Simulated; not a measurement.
# Molecular dynamics of Eu2Zn10HCl

Input file:

```yaml
accuracy: low
crystal:
  lattice:
    - [5.376662, 0.0, 0.0]
    - [-2.688331, 4.656326, 0.0]
    - [0.0, 0.0, 19.330545]
  atoms:
    - { symbol: Eu, position: [0.0, 0.0, 0.0517316], spin: 7.0 }
    - { symbol: Zn, position: [0.0, 0.5, 0.1608947] }
    - { symbol: Zn, position: [0.3333333, 0.6666667, 0.0517316] }
    - { symbol: Zn, position: [0.6666667, 0.3333333, 0.0517316] }
    - { symbol: Zn, position: [0.5, 0.0, 0.1608947] }
    - { symbol: Zn, position: [0.5, 0.5, 0.1608947] }
    - { symbol: Eu, position: [0.0, 0.0, 0.2700578], spin: 7.0 }
    - { symbol: Zn, position: [0.0, 0.5, 0.3792208] }
    - { symbol: Zn, position: [0.3333333, 0.6666667, 0.2700578] }
    - { symbol: Zn, position: [0.6666667, 0.3333333, 0.2700578] }
    - { symbol: Zn, position: [0.5, 0.0, 0.3792208] }
    - { symbol: Zn, position: [0.5, 0.5, 0.3792208] }
    - { symbol: Cl, position: [0.6818137, 0.3486768, 0.6533154] }
    - { symbol: H, position: [0.8791596, 0.5908882, 0.6765946] }
magnetization:
  spin_polarized: true
basis:
  ecutwfc: 420.0
kpoints:
  mp_grid: { grid: [3, 3, 1] }
hamiltonian:
  xc: lda
scf:
  occupations: { method: fermi_dirac, width: 0.15 }
  lower_state_search: "off"
md:
  timestep: 0.75
  n_steps: 500
  ensemble: nve
  initial_velocities: zero
  seed: 539760
  initial_site_velocities:
    - { site: 12, velocity: [0.0, 0.0, -0.007275] }
    - { site: 13, velocity: [0.0, 0.0, -0.007275] }
  constraints: [{ sites: [0, 2, 3] }]
```

Command:

```bash
$ dft run input.yaml --threads 4 --pin off --max-ram 10240MiB --backend cpu --events-out ev --progress --plain --runs-dir out
```

It starts from an unrelaxed structure (largest force component 0.39 eV/Å).

Output, in part (step lines):

```
md step     0: t =     0.00 fs  T =    70.3 K  F+E_penalty+E_count = -50653.66146135 eV  E_kin = 0.099993 eV  conserved = -50653.56146882 eV  (28 SCF iters)
md step     1: t =     0.75 fs  T =    70.6 K  F+E_penalty+E_count = -50653.66186623 eV  E_kin = 0.100384 eV  conserved = -50653.56148228 eV  (4 SCF iters)
md step     2: t =     1.50 fs  T =    71.2 K  F+E_penalty+E_count = -50653.66269712 eV  E_kin = 0.101184 eV  conserved = -50653.56151321 eV  (4 SCF iters)
md step     3: t =     2.25 fs  T =    71.7 K  F+E_penalty+E_count = -50653.66349002 eV  E_kin = 0.101949 eV  conserved = -50653.56154080 eV  (4 SCF iters)
md step     4: t =     3.00 fs  T =    71.9 K  F+E_penalty+E_count = -50653.66383045 eV  E_kin = 0.102282 eV  conserved = -50653.56154808 eV  (4 SCF iters)
md step     5: t =     3.75 fs  T =    71.8 K  F+E_penalty+E_count = -50653.66361478 eV  E_kin = 0.102083 eV  conserved = -50653.56153220 eV  (4 SCF iters)
md step     6: t =     4.50 fs  T =    71.5 K  F+E_penalty+E_count = -50653.66309646 eV  E_kin = 0.101592 eV  conserved = -50653.56150440 eV  (4 SCF iters)
md step     7: t =     5.25 fs  T =    71.2 K  F+E_penalty+E_count = -50653.66271417 eV  E_kin = 0.101232 eV  conserved = -50653.56148188 eV  (4 SCF iters)
[... lines left out ...]
md step   500: t =   375.00 fs  T =   544.9 K  F+E_penalty+E_count = -50654.33478662 eV  E_kin = 0.774814 eV  conserved = -50653.55997253 eV  (10 SCF iters)
```

The steps, from the saved trajectory:

| time (fs) | T (K) | potential energy less start (eV) | conserved less start (meV/atom) |
| --- | --- | --- | --- |
| 0 | 70 | 0.000 | 0.00 |
| 12 | 73 | -0.004 | 0.00 |
| 24 | 79 | -0.012 | 0.00 |
| 36 | 86 | -0.022 | -0.01 |
| 48 | 93 | -0.033 | -0.01 |
| 60 | 100 | -0.042 | -0.01 |
| 72 | 107 | -0.052 | -0.01 |
| 84 | 114 | -0.063 | -0.01 |
| 96 | 125 | -0.078 | -0.01 |
| 108 | 138 | -0.096 | -0.01 |
| 120 | 151 | -0.115 | -0.01 |
| 132 | 164 | -0.133 | -0.01 |
| 144 | 173 | -0.146 | -0.01 |
| 156 | 178 | -0.154 | -0.01 |
| 168 | 183 | -0.160 | -0.01 |
| 180 | 188 | -0.168 | -0.01 |
| 192 | 196 | -0.179 | -0.01 |
| 204 | 204 | -0.191 | -0.01 |
| 216 | 210 | -0.199 | -0.01 |
| 228 | 212 | -0.201 | -0.01 |
| 240 | 211 | -0.201 | -0.01 |
| 252 | 213 | -0.204 | -0.01 |
| 264 | 221 | -0.215 | -0.02 |
| 276 | 234 | -0.233 | -0.02 |
| 288 | 243 | -0.246 | -0.02 |
| 300 | 230 | -0.228 | -0.02 |
| 312 | 208 | -0.197 | -0.02 |
| 324 | 197 | -0.181 | -0.02 |
| 336 | 150 | -0.114 | -0.02 |
| 348 | 156 | -0.122 | -0.01 |
| 360 | 284 | -0.304 | 0.01 |
| 372 | 887 | -1.165 | -0.23 |

All steps were run. The conserved energy stayed within 0.24 meV per atom of its start (net change 0.11 meV per atom), so the integration is sound. A run of 0.38 ps of so small a system gives no equilibrium averages. Limits of this set-up: coarse k mesh, slab without dipole correction, no dispersion correction for a molecule that may bind weakly, low accuracy level.

Mean squared displacements from the first frame to the last: Eu 0.00 Å², Zn 0.03 Å², Cl 11.80 Å², H 45.08 Å².

Last frame:

```xyz
14
Lattice="5.3767 0.0000 0.0000 -2.6883 4.6563 0.0000 0.0000 0.0000 19.3305" Properties=species:S:1:pos:R:3
Eu 0.000 0.000 1.000
Zn -1.359 2.312 3.061
Zn 0.000 3.104 1.000
Zn 2.688 1.552 1.000
Zn 2.691 0.025 3.040
Zn 1.364 2.310 3.063
Eu -0.005 0.005 5.312
Zn -1.281 2.365 7.110
Zn -0.006 3.102 4.979
Zn 2.674 1.570 5.170
Zn 2.686 -0.164 6.966
Zn 1.301 2.332 7.162
Cl 2.679 1.897 9.205
H 4.982 0.483 7.035
```

Run time: 65 min on 4 threads of Intel(R) Xeon(R) Platinum 8488C (Sapphire Rapids), with other jobs on the host, peak memory 1.7 GiB.
